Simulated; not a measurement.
# Na4Y3N: what a guessed cell relaxes into

Where does this trial cell of Na4Y3N go when cell and atoms are let free?

Computed with an electronic-structure code (DFT PBE, scalar-relativistic, plane waves, PAW, unless a step's input says otherwise).

1 further run of the same task is left out (it didn't finish).

## (1) The system as given

It takes space group Pm-3m (No. 221, cubic). The conventional cell has a = 5.096 Å, b = 5.096 Å, c = 5.096 Å, α = 90.00°, β = 90.00°, γ = 90.00°. Na (site symmetry 4/mmm) is surrounded by 4 Y at 2.55 Å and 2 N at 2.55 Å. Na (site symmetry m-3m) is surrounded by 6 Y at 2.55 Å. Y (site symmetry 4/mmm) has 6 Na at 2.55 Å as nearest neighbours. N (site symmetry m-3m) has 6 Na at 2.55 Å as nearest neighbours.

Coordinates:

```
CELL_PARAMETERS angstrom
5.09555 0.00000 0.00000
0.00000 5.09555 0.00000
0.00000 0.00000 5.09555
ATOMIC_POSITIONS crystal
Na 0.50000 0.00000 0.00000
Na 0.50000 0.50000 0.50000
Na 0.00000 0.00000 0.50000
Na 0.00000 0.50000 0.00000
Y 0.00000 0.50000 0.50000
Y 0.50000 0.00000 0.50000
Y 0.50000 0.50000 0.00000
N 0.00000 0.00000 0.00000
```

A structure generator made this guess: species swapped into a database cell of LiMg3O4 (Pm-3m, No. 221), with N on the Li sites, Y on the Mg sites and Na on the O sites. Its size is a rough estimate.

## (2) The guess as it stands, on a coarse mesh

Input file input.yaml:

```yaml
crystal:
  lattice:
    - [5.09554659, 0.0, 0.0]
    - [0.0, 5.09554659, 0.0]
    - [0.0, 0.0, 5.09554659]
  atoms:
    - { symbol: Na, position: [0.5, 0.0, 0.0] }
    - { symbol: Na, position: [0.5, 0.5, 0.5] }
    - { symbol: Na, position: [0.0, 0.0, 0.5] }
    - { symbol: Na, position: [0.0, 0.5, 0.0] }
    - { symbol: "Y", position: [0.0, 0.5, 0.5] }
    - { symbol: "Y", position: [0.5, 0.0, 0.5] }
    - { symbol: "Y", position: [0.5, 0.5, 0.0] }
    - { symbol: "N", position: [0.0, 0.0, 0.0] }
basis:
  ecutwfc: 420
kpoints:
  mp_grid: { grid: [4, 4, 4] }
hamiltonian:
  xc: pbe
scf:
  occupations: { method: gaussian, width: 0.1 }
  lower_state_search: "off"
output:
  forces: true
  stress: true
  eigenvalues: true
```

Launch:

```
dft run input.yaml --threads 1 --pin off --max-ram 2048MiB --backend cpu --events-out ev --progress --plain --runs-dir out
```

Output (excerpt; [...] marks lines left out):

```text
[...]
SCF converged after 7 iterations
Free energy (F): -17859.001904 eV
[...]
E sigma→0 (E₀):  -17858.982659 eV
Entropy (-TS):   -0.038490 eV (-4.811 meV/atom)
Fermi energy:    11.405613 eV
[...]
--- Forces (eV/Å), atoms counted from 1 ---
  atom   1  Na     0.00000000    -0.00000000    -0.00000000
  atom   2  Na     0.00000000    -0.00000000    -0.00000000
  atom   3  Na     0.00000000    -0.00000000    -0.00000000
  atom   4  Na     0.00000000    -0.00000000     0.00000000
  atom   5  Y      0.00000000     0.00000000     0.00000000
  atom   6  Y      0.00000000    -0.00000000     0.00000000
  atom   7  Y      0.00000000     0.00000000     0.00000000
  atom   8  N     -0.00000000     0.00000000    -0.00000000
[...]
--- Stress (GPa, compression-positive) ---
       32.030434       0.000000       0.000000
        0.000000      32.030434       0.000000
        0.000000       0.000000      32.030434
  P = ⅓ Tr σ = 32.0304 GPa (320.304 kbar)
--- Band table (eV; the first three rows and the last of 10) ---
[...]
```

It took 4.7 s on 1 thread of Arm Neoverse V1, shared host; peak memory 0.37 GiB.

From the probe: pressure 32.0 GPa, largest force 0.00 eV/Å, gap on this mesh none (metal). A cheap, loose relaxation comes first.

## (3) A loose first relaxation

input.yaml, as its differences from that of step 2:

```diff
@@ -27 +27,6 @@
   eigenvalues: true
+relax:
+  adjacent_minimum: "off"
+  f_tol: 0.04
+  max_steps: 70
+  cell: { stress_tol: 0.4 }
```

Launch:

```
dft run input.yaml --threads 1 --pin off --max-ram 2048MiB --backend cpu --events-out ev --progress --plain --runs-dir out
```

Output:

```text
Warning: RAYON_NUM_THREADS=1 ignored (pool sized by the plan → 1); use --threads N
Engine: dft, aarch64-unknown-linux-gnu
Pseudopotentials: kind: paw
Pseudopotential: Na, paw, valence charge 9, recommended cutoff 420 eV (normal), Na.paw
Pseudopotential: Y, paw, valence charge 11, recommended cutoff 420 eV (normal), Y.paw
Pseudopotential: N, paw, valence charge 5, recommended cutoff 420 eV (normal), N.paw
Functional definition: PBE
  parameter kappa = 0.804
  parameter beta = 0.06672455060314922
  exchange = pbe_x(kappa = kappa, mu = beta*pi^2/3)
  correlation = pbe_c(beta = beta)
Crystal: 8 atoms, lattice volume = 132.304 Å³
Basis set: ecut = 420 eV, 2553 PW (Γ), exchange–correlation on 72×72×72 points (8 copies of the dense FFT grid, shifted against one another)
Bands: 45, of which v1, the nominal top of the filled ones, is band 37 counted from 1 (36 counted from 0)
Symmetry: 48 space group operations
Space group: Pm-3m (ITA 221), of the structure as read, at distance tolerance 5.1e-5 Å
k-points: 10 of 64
Non-local potential: Na, projectors of the file, l = 0: 3, l = 1: 2, l = 2: 1
Non-local potential: Y, projectors of the file, l = 0: 3, l = 1: 2, l = 2: 2, l = 3: 1
Non-local potential: N, projectors of the file, l = 0: 2, l = 1: 2, l = 2: 1
PAW form: soft (Blöchl's): semilocal exchange-correlation on the pseudo side does not see the compensation charge
PAW one-centre angular grid: Na, 110 points (default); XC on 64 Gauss nodes
PAW one-centre angular grid: Y, 590 points (default); XC on 64 Gauss nodes
PAW one-centre angular grid: N, 110 points (default); XC on 64 Gauss nodes
Initial density: superposition of atomic densities (neutral atoms: chi_scale 0, normalization atom), corrected by the library's trained network
Initial wavefunctions: pseudopotential atomic-orbital guess
Functional: x = pbe(κ = 0.804, μ = 0.2195149727645171), c = pbe(β = 0.06672455060314922)
SCF iter   1: F=—  HF=-17859.074060 eV  |F-HF|=—  |Δ(HF+E_count)|=         —  Δρ=1.71e-2  dr2=7.85e-1  ethr=1.77e-3  ⟨swp⟩=5.5  Hψ=1727  notcnv=0
preconditioner: auto → Kerker (q_TF=auto, 2.476 Å⁻¹)  [metal: Δε(μ)=0.057 eV  Ē_g=4.096 eV  σ=0.100 eV  W_gap=0.31  n_scr=32 (ndim 8)  ℏωp=13.7 eV  f_vac=0.000  D(μ)=7.84/eV (n_scr^D=80)]
SCF iter   2: F=—  HF=-17859.022804 eV  |F-HF|=—  |Δ(HF+E_count)|=   5.13e-2  Δρ=8.80e-3  dr2=2.16e-1  ethr=1.06e-3  ⟨swp⟩=1.2  Hψ=532  notcnv=0  defer=2
SCF iter   3: F=—  HF=-17859.002530 eV  |F-HF|=—  |Δ(HF+E_count)|=   2.03e-2  Δρ=1.63e-3  dr2=4.85e-3  ethr=2.93e-4  ⟨swp⟩=2.0  Hψ=496  notcnv=0  defer=2
SCF iter   4: F=—  HF=-17859.001655 eV  |F-HF|=—  |Δ(HF+E_count)|=   8.74e-4  Δρ=5.14e-4  dr2=2.41e-4  ethr=6.55e-6  ⟨swp⟩=2.0  Hψ=770  notcnv=0  defer=2
SCF iter   5: F=—  HF=-17859.001531 eV  |F-HF|=—  |Δ(HF+E_count)|=   1.24e-4  Δρ=1.53e-4  dr2=3.01e-5  ethr=3.26e-7  ⟨swp⟩=2.0  Hψ=659  notcnv=0  defer=2
SCF iter   6: F=—  HF=-17859.001904 eV  |F-HF|=—  |Δ(HF+E_count)|=   3.73e-4  Δρ=3.64e-5  dr2=2.34e-6  ethr=4.06e-8  ⟨swp⟩=3.0  Hψ=830  notcnv=0  defer=16
SCF iter   7: F=-17859.001904 eV  HF=-17859.001904 eV  |F-HF|=3.69e-9  |Δ(HF+E_count)|=   1.56e-7  Δρ=7.21e-6  dr2=6.50e-8  ethr=1.35e-10  ⟨swp⟩=7.8  Hψ=1879  notcnv=0
SCF 1 converged in 7 iterations: F = -17859.001904 eV  dr2 = 6.50e-8
relax step   1: F+E_penalty+E_count = -17859.00190382 eV  Δ(F+E_penalty+E_count) = +0.000e0 eV  max|allowed force component| = 4.840e-28 eV/Å  Δτ_max = 0.0000 Å  P = +32.030 GPa  Ω = 132.304 Å³  (7 SCF iters, dr2 threshold 1.00e-7 eV, accepted)
Crystal: 8 atoms, lattice volume = 152.612 Å³
Basis set: ecut = 420 eV, 2945 PW (Γ), exchange–correlation on 72×72×72 points (8 copies of the dense FFT grid, shifted against one another)
Initial density: handed on by an earlier stage of this run
Initial wavefunctions: those handed on with the density
iter 1 solved again at ethr=2.81e-3 eV; its pass at ethr=3.10e-3 eV (dr2=2.08e0 eV) is discarded
SCF iter   1: F=—  HF=-17862.367054 eV  |F-HF|=—  |Δ(HF+E_count)|=         —  Δρ=2.22e-2  dr2=2.08e0  ethr=2.81e-3  ⟨swp⟩=1.0  Hψ=2015  notcnv=0
preconditioner: auto → Kerker (q_TF=auto, 2.418 Å⁻¹)  [metal: Δε(μ)=0.028 eV  Ē_g=2.792 eV  σ=0.100 eV  W_gap=0.16  n_scr=32 (ndim 8)  ℏωp=12.0 eV  f_vac=0.000  D(μ)=3.58/eV (n_scr^D=26)]
SCF iter   2: F=—  HF=-17862.211192 eV  |F-HF|=—  |Δ(HF+E_count)|=   1.56e-1  Δρ=1.07e-2  dr2=6.21e-1  ethr=2.81e-3  ⟨swp⟩=1.1  Hψ=451  notcnv=0
preconditioner: auto → Resta (q_TF=auto, 2.418 Å⁻¹)  ε∞=11.5  [insulator: Δε(μ)=0.197 eV  Ē_g=3.945 eV  σ=0.100 eV  W_gap=0.57  n_scr=32 (ndim 8)  ℏωp=12.8 eV  f_vac=0.000  D(μ)=3.99/eV (n_scr^D=26)  ε∞_Penn≈11.5]
SCF iter   3: F=—  HF=-17862.127696 eV  |F-HF|=—  |Δ(HF+E_count)|=   8.35e-2  Δρ=2.63e-3  dr2=2.09e-2  ethr=8.39e-4  ⟨swp⟩=1.9  Hψ=568  notcnv=0  defer=11
SCF iter   4: F=—  HF=-17862.122049 eV  |F-HF|=—  |Δ(HF+E_count)|=   5.65e-3  Δρ=8.05e-4  dr2=1.18e-3  ethr=2.82e-5  ⟨swp⟩=2.0  Hψ=545  notcnv=0  defer=12
SCF iter   5: F=—  HF=-17862.121868 eV  |F-HF|=—  |Δ(HF+E_count)|=   1.81e-4  Δρ=2.39e-4  dr2=7.75e-5  ethr=1.59e-6  ⟨swp⟩=2.0  Hψ=801  notcnv=0  defer=12
SCF iter   6: F=—  HF=-17862.122292 eV  |F-HF|=—  |Δ(HF+E_count)|=   4.24e-4  Δρ=8.72e-5  dr2=1.14e-5  ethr=1.05e-7  ⟨swp⟩=2.0  Hψ=809  notcnv=0  defer=14
SCF iter   7: F=—  HF=-17862.122292 eV  |F-HF|=—  |Δ(HF+E_count)|=   1.23e-7  Δρ=1.64e-5  dr2=8.38e-7  ethr=1.53e-8  ⟨swp⟩=3.0  Hψ=824  notcnv=0  defer=14
SCF iter   8: F=-17862.122292 eV  HF=-17862.122292 eV  |F-HF|=2.19e-8  |Δ(HF+E_count)|=   7.23e-8  Δρ=3.13e-6  dr2=3.47e-8  ethr=1.08e-9  ⟨swp⟩=8.3  Hψ=1590  notcnv=0
SCF 2 converged in 8 iterations: F = -17862.122292 eV  dr2 = 3.47e-8
relax step   2: F+E_penalty+E_count = -17862.12229164 eV  Δ(F+E_penalty+E_count) = -3.120e0 eV  max|allowed force component| = 5.645e-30 eV/Å  Δτ_max = 0.0000 Å  P = +18.399 GPa  Ω = 152.612 Å³  energy of the carried Pulay correction = -8.978e-3 eV  (8 SCF iters, dr2 threshold 8.00e-7 eV, accepted)
Crystal: 8 atoms, lattice volume = 174.898 Å³
Basis set: ecut = 420 eV, 3407 PW (Γ), exchange–correlation on 72×72×72 points (8 copies of the dense FFT grid, shifted against one another)
SCF iter   1: F=—  HF=-17864.227408 eV  |F-HF|=—  |Δ(HF+E_count)|=         —  Δρ=2.34e-2  dr2=2.58e0  ethr=3.10e-3  ⟨swp⟩=7.5  Hψ=1506  notcnv=0
preconditioner: auto → Resta (q_TF=auto, 2.364 Å⁻¹)  ε∞=20.9  [insulator: Δε(μ)=0.106 eV  Ē_g=2.519 eV  σ=0.100 eV  W_gap=0.54  n_scr=32 (ndim 8)  ℏωp=11.2 eV  f_vac=0.000  D(μ)=5.55/eV (n_scr^D=32)  ε∞_Penn≈20.9]
SCF iter   2: F=—  HF=-17864.053375 eV  |F-HF|=—  |Δ(HF+E_count)|=   1.74e-1  Δρ=1.00e-2  dr2=5.84e-1  ethr=3.10e-3  ⟨swp⟩=1.0  Hψ=530  notcnv=0
SCF iter   3: F=—  HF=-17863.994196 eV  |F-HF|=—  |Δ(HF+E_count)|=   5.92e-2  Δρ=2.55e-3  dr2=2.11e-2  ethr=7.89e-4  ⟨swp⟩=2.0  Hψ=494  notcnv=0  defer=4
SCF iter   4: F=—  HF=-17863.989486 eV  |F-HF|=—  |Δ(HF+E_count)|=   4.71e-3  Δρ=1.32e-3  dr2=6.19e-3  ethr=2.86e-5  ⟨swp⟩=2.0  Hψ=613  notcnv=0  defer=12
SCF iter   5: F=—  HF=-17863.989040 eV  |F-HF|=—  |Δ(HF+E_count)|=   4.46e-4  Δρ=2.13e-4  dr2=1.07e-4  ethr=8.36e-6  ⟨swp⟩=1.6  Hψ=445  notcnv=0  defer=12
SCF iter   6: F=—  HF=-17863.989716 eV  |F-HF|=—  |Δ(HF+E_count)|=   6.75e-4  Δρ=1.07e-4  dr2=1.26e-5  ethr=1.45e-7  ⟨swp⟩=2.0  Hψ=782  notcnv=0  defer=16
SCF iter   7: F=—  HF=-17863.989712 eV  |F-HF|=—  |Δ(HF+E_count)|=   4.25e-6  Δρ=2.21e-5  dr2=1.66e-6  ethr=1.70e-8  ⟨swp⟩=2.1  Hψ=759  notcnv=0  defer=16
SCF iter   8: F=-17863.989711 eV  HF=-17863.989712 eV  |F-HF|=1.64e-7  |Δ(HF+E_count)|=   1.06e-8  Δρ=7.16e-6  dr2=2.12e-7  ethr=1.08e-9  ⟨swp⟩=8.5  Hψ=1607  notcnv=0
SCF 3 converged in 8 iterations: F = -17863.989711 eV  dr2 = 2.12e-7
relax step   3: F+E_penalty+E_count = -17863.98971149 eV  Δ(F+E_penalty+E_count) = -1.867e0 eV  max|allowed force component| = 9.992e-29 eV/Å  Δτ_max = 0.0000 Å  P = +9.298 GPa  Ω = 174.898 Å³  energy of the carried Pulay correction = -1.748e-2 eV  (8 SCF iters, dr2 threshold 8.00e-7 eV, accepted)
[... 14 lines left out ...]
relax step   4: F+E_penalty+E_count = -17864.88091858 eV  Δ(F+E_penalty+E_count) = -8.912e-1 eV  max|allowed force component| = 1.791e-29 eV/Å  Δτ_max = 0.0000 Å  P = +2.978 GPa  Ω = 199.256 Å³  energy of the carried Pulay correction = -2.549e-2 eV  (9 SCF iters, dr2 threshold 8.00e-7 eV, accepted)
[... 13 lines left out ...]
relax step   5: F+E_penalty+E_count = -17865.01397335 eV  Δ(F+E_penalty+E_count) = -1.331e-1 eV  max|allowed force component| = 1.952e-29 eV/Å  Δτ_max = 0.0000 Å  P = +0.236 GPa  Ω = 213.221 Å³  energy of the carried Pulay correction = -2.959e-2 eV  (8 SCF iters, dr2 threshold 8.00e-7 eV, accepted)
[... 13 lines left out ...]
relax step   6: F+E_penalty+E_count = -17865.37916633 eV  Δ(F+E_penalty+E_count) = -3.652e-1 eV  max|allowed force component| = 1.522e-29 eV/Å  Δτ_max = 0.0000 Å  P = +2.315 GPa  Ω = 213.221 Å³  stress off target by 2.32e0 GPa  SCF on the basis re-selected at this cell (its energy is not comparable with the rows above)  (8 SCF iters)
[... 15 lines left out ...]
relax step   7: F+E_penalty+E_count = -17865.50221855 eV  Δ(F+E_penalty+E_count) = -1.231e-1 eV  max|allowed force component| = 1.417e-29 eV/Å  Δτ_max = 0.0000 Å  P = +0.907 GPa  Ω = 226.140 Å³  energy of the carried Pulay correction = -4.331e-3 eV  (9 SCF iters, dr2 threshold 8.00e-7 eV, accepted)
[... 13 lines left out ...]
relax step   8: F+E_penalty+E_count = -17865.52579315 eV  Δ(F+E_penalty+E_count) = -2.357e-2 eV  max|allowed force component| = 1.638e-29 eV/Å  Δτ_max = 0.0000 Å  P = -0.005 GPa  Ω = 236.795 Å³  energy of the carried Pulay correction = -9.664e-3 eV  (8 SCF iters, dr2 threshold 8.00e-7 eV, accepted)
Basis set: ecut = 420 eV, 4625 PW (Γ), exchange–correlation on 90×90×90 points (8 copies of the dense FFT grid, shifted against one another)
iter 1 solved again at ethr=5.54e-7 eV; its pass at ethr=3.10e-3 eV (dr2=4.10e-4 eV) is discarded
SCF iter   1: F=—  HF=-17865.530651 eV  |F-HF|=—  |Δ(HF+E_count)|=         —  Δρ=5.51e-4  dr2=2.71e-4  ethr=5.54e-7  ⟨swp⟩=3.3  Hψ=2765  notcnv=0
preconditioner: auto → Kerker (q_TF=auto, 2.248 Å⁻¹)  [metal: Δε(μ)=0.079 eV  Ē_g=1.891 eV  σ=0.100 eV  W_gap=0.41  n_scr=32 (ndim 8)  ℏωp=9.7 eV  f_vac=0.000  D(μ)=6.75/eV (n_scr^D=32)]
SCF iter   2: F=—  HF=-17865.534257 eV  |F-HF|=—  |Δ(HF+E_count)|=   3.61e-3  Δρ=2.64e-4  dr2=3.18e-5  ethr=3.66e-7  ⟨swp⟩=1.3  Hψ=455  notcnv=0
SCF iter   3: F=—  HF=-17865.535524 eV  |F-HF|=—  |Δ(HF+E_count)|=   1.27e-3  Δρ=3.38e-5  dr2=3.01e-7  ethr=4.29e-8  ⟨swp⟩=2.0  Hψ=686  notcnv=0
SCF iter   4: F=—  HF=-17865.535447 eV  |F-HF|=—  |Δ(HF+E_count)|=   7.74e-5  Δρ=3.93e-6  dr2=9.08e-8  ethr=4.07e-10  ⟨swp⟩=2.0  Hψ=761  notcnv=0
SCF iter   5: F=—  HF=-17865.535447 eV  |F-HF|=—  |Δ(HF+E_count)|=   2.67e-9  Δρ=1.80e-6  dr2=1.19e-8  ethr=1.23e-10  ⟨swp⟩=2.0  Hψ=751  notcnv=0
SCF iter   6: F=-17865.535447 eV  HF=-17865.535447 eV  |F-HF|=8.73e-10  |Δ(HF+E_count)|=   2.89e-9  Δρ=8.13e-7  dr2=2.09e-9  ethr=6.92e-12  ⟨swp⟩=5.1  Hψ=1387  notcnv=0
SCF 9 converged in 6 iterations: F = -17865.535447 eV  dr2 = 2.09e-9
relax step   9: F+E_penalty+E_count = -17865.53544655 eV  Δ(F+E_penalty+E_count) = -9.653e-3 eV  max|allowed force component| = 1.072e-29 eV/Å  Δτ_max = 0.0000 Å  P = -0.004 GPa  Ω = 236.795 Å³  stress off target by 4.40e-3 GPa  SCF on the basis re-selected at this cell (its energy is not comparable with the rows above)  (6 SCF iters)
basis re-selected at this cell: Δ(F+E_penalty+E_count) = -9.653e-3 eV, ΔP = +0.000 GPa vs the last step (what re-selecting the basis moved, of the pressure what is left beyond the Pulay correction that the steps carried, after the strain that the cell walked since its last selection, with what the two solves' SCF thresholds leave and, on support functions, any second-order correction that the steps lacked; it is no measure of the basis error at this ecutwfc). The dense FFT grid was sized anew with the basis: this SCF ran on 45×45×45 points, the steps before it on 40×40×40, so part of this shift can come from that change (see relax.cell in the input reference). This SCF's stress stands 4.40e-3 GPa from its target on what of the cell is left free (relax.cell.stress_tol is 4.00e-1 GPa) and its largest allowed force component is 1.07e-29 eV/Å (relax.f_tol is 4.00e-2 eV/Å): within both
SCF converged after 6 iterations
Free energy (F): -17865.535447 eV
Harris-Foulkes:  -17865.535447 eV  (|F-HF|=8.73e-10)
Internal energy: -17865.501592 eV  (E = F + TS)
E sigma→0 (E₀):  -17865.518519 eV
Entropy (-TS):   -0.033854 eV (-4.232 meV/atom)
Fermi energy:    5.075248 eV
--- Per-component energies (eV) ---
  E_band       = -1360.139396
  E_kinetic    = 1508.790735
  E_local      = -7789.199954  (includes V_loc(G=0)·N_el)
  E_nonlocal   = 660.033275
  E_hartree    = 2728.291925
  E_xc         = -726.311526
  E_vxc        = -860.864821  (∫ρ·V_xc dr)
  E_paw        = -9653.871092  (= ΣΔE_a)
  E_vpaw       = -335.481094  (= ΣTr[D̂ρ^β])
  E_aug_tail   = -0.000002  (compensation charges beyond the density's cutoff)
  E_ewald      = -4593.234953
  E_smearing   = -0.033854  (= −TS)
  E_closure    = 0.000000  (closes the sum)
  Σ components = -17865.535447   (vs F -17865.535447, Δ=0.00e0)
--- Forces (eV/Å), atoms counted from 1 ---
  atom   1  Na     0.00000000    -0.00000000     0.00000000
  atom   2  Na     0.00000000    -0.00000000     0.00000000
  atom   3  Na     0.00000000    -0.00000000    -0.00000000
  atom   4  Na     0.00000000     0.00000000     0.00000000
  atom   5  Y      0.00000000     0.00000000    -0.00000000
  atom   6  Y     -0.00000000    -0.00000000     0.00000000
  atom   7  Y     -0.00000000     0.00000000    -0.00000000
  atom   8  N      0.00000000     0.00000000     0.00000000
  max |Σ_I F_I| component: 2.04e-29 eV/Å
--- Stress (GPa, compression-positive) ---
       -0.004400       0.000000       0.000000
        0.000000      -0.004400       0.000000
        0.000000       0.000000      -0.004400
  P = ⅓ Tr σ = -0.0044 GPa (-0.044 kbar)
--- Band table (eV; the first three rows and the last of 10) ---
  k-point 0: bands = ["-47.5131", "-47.5129", "-47.5129", "-46.8700", "-38.7381", "-38.7344", "-38.7344", "-19.5457", "-19.5457", "-19.5457", "-19.5428", "-19.5428", "-19.5428", "-19.3225", "-19.3225", "-19.3225", "-18.9154", "-18.9154", "-18.9154", "-18.7182", "-18.7182", "-18.7182", "-18.7167", "-18.7167", "-18.7167", "-18.4878", "-18.4878", "-18.4878", "-6.4881", "1.4210", "4.1138", "4.1138", "4.1138", "4.2398", "4.2398", "4.4835", "4.8269", "4.8269", "4.8269", "6.1546", "6.1546", "6.1546", "6.5081", "6.5081", "6.5081"]
  k-point 1: bands = ["-47.5130", "-47.5129", "-47.5129", "-46.8700", "-38.7376", "-38.7349", "-38.7345", "-19.5451", "-19.5451", "-19.5430", "-19.5430", "-19.5278", "-19.5256", "-19.3228", "-19.3223", "-19.3223", "-18.9143", "-18.9143", "-18.8786", "-18.7377", "-18.7348", "-18.7190", "-18.7190", "-18.7175", "-18.7175", "-18.5291", "-18.4879", "-18.4879", "-6.4847", "1.6335", "3.4577", "4.0587", "4.0587", "4.3620", "4.5352", "4.9112", "4.9277", "4.9637", "4.9637", "5.7618", "5.9188", "5.9188", "6.3437", "6.6092", "6.6158"]
  k-point 2: bands = ["-47.5130", "-47.5129", "-47.5128", "-46.8700", "-38.7369", "-38.7357", "-38.7345", "-19.5441", "-19.5441", "-19.5436", "-19.5436", "-19.5090", "-19.5074", "-19.3231", "-19.3221", "-19.3221", "-18.9132", "-18.9132", "-18.8331", "-18.7582", "-18.7497", "-18.7202", "-18.7202", "-18.7180", "-18.7180", "-18.5832", "-18.4881", "-18.4881", "-6.4813", "1.9498", "3.0249", "4.0120", "4.0120", "4.1352", "5.0151", "5.1092", "5.1628", "5.1628", "5.2701", "5.6349", "5.6349", "5.7974", "6.0098", "6.1342", "6.1638"]
  k-point 9: bands = ["-47.5129", "-47.5129", "-47.5129", "-46.8699", "-38.7359", "-38.7359", "-38.7359", "-19.5091", "-19.5091", "-19.5091", "-19.5064", "-19.5064", "-19.5064", "-19.3258", "-19.3198", "-19.3198", "-18.8201", "-18.8201", "-18.8201", "-18.7802", "-18.7802", "-18.7802", "-18.7422", "-18.7422", "-18.7422", "-18.6228", "-18.5648", "-18.5648", "-6.4722", "3.4244", "3.4244", "3.4244", "3.7499", "3.7499", "3.7499", "4.3978", "4.9294", "5.6461", "5.6461", "5.6461", "6.2646", "6.2646", "6.2646", "6.2844", "6.2844"]
--- Relaxed structure (7 steps of the walk, 7 accepted, 2 SCFs on fresh bases) ---
  F+E_penalty+E_count = -17865.53544655 eV   max|allowed force component| = 1.072e-29 eV/Å   (the final SCF, on the basis selected at the relaxed cell)
  cell:  # Å, volume = 236.7955 Å³
    - [6.18668223291376, -2.7925984193614916e-33, 3.4211388289180104e-49]
    - [-2.7925984193614916e-33, 6.18668223291376, -1.925929944387236e-34]
    - [-7.703719777548943e-34, -1.925929944387236e-34, 6.18668223291376]
  atoms:
    - { symbol: Na, position: [0.5, 1.0708962056775305e-34, 1.3228717834867984e-34] }
    - { symbol: Na, position: [0.5, 0.5, 0.5] }
    - { symbol: Na, position: [2.582749672518547e-34, 1.0708962056806814e-34, 0.5] }
    - { symbol: Na, position: [-1.4488595723915015e-34, 0.5, 1.3228717834864545e-34] }
    - { symbol: Y, position: [3.584352594305655e-33, 0.5, 0.5] }
    - { symbol: Y, position: [0.5, -3.968615350462852e-34, 0.5] }
    - { symbol: Y, position: [0.5, 0.5, -1.7008351501999063e-34] }
    - { symbol: N, position: [-2.9607130392256726e-34, -3.4646641948489167e-34, -1.1968839945835648e-34] }
```

Run time: 58 s. Hardware: 1 thread of Arm Neoverse V1, shared host; peak memory 0.47 GiB.

Step by step:

| step | energy from step 1 (eV/cell) | largest force component (eV/Å) | pressure (GPa) | volume (Å³) |
| --- | --- | --- | --- | --- |
| 1 | 0.0000 | 0.0000 | 32.03 | 132.30 |
| 2 | -3.1204 | 0.0000 | 18.40 | 152.61 |
| 3 | -4.9878 | 0.0000 | 9.30 | 174.90 |
| 4 | -5.8790 | 0.0000 | 2.98 | 199.26 |
| 5 | -6.0121 | 0.0000 | 0.24 | 213.22 |
| 6 | -6.3773 | 0.0000 | 2.32 | 213.22 |
| 7 | -6.5003 | 0.0000 | 0.91 | 226.14 |
| 8 | -6.5239 | 0.0000 | 0.00 | 236.80 |
| 9 | -6.5335 | 0.0000 | 0.00 | 236.80 |

Step 1 is the start. Steps 6, 9 each repeat the geometry before them on a plane-wave basis chosen anew, so the energy can jump there without any move.

|  | before | after | change |
| --- | --- | --- | --- |
| a (Å) | 5.096 | 6.187 | +21.4 % |
| b (Å) | 5.096 | 6.187 | +21.4 % |
| c (Å) | 5.096 | 6.187 | +21.4 % |
| volume (Å³/atom) | 16.54 | 29.60 | +79.0 % |
| shortest distance (Å) | 2.548 | 3.093 | +21.4 % |
| space group (0.01 Å) | Pm-3m | Pm-3m | same |

Forces and stress were held to the start's 48 operations: a distortion of lower symmetry was not tested.

(Part 1 of 2 ends here.)
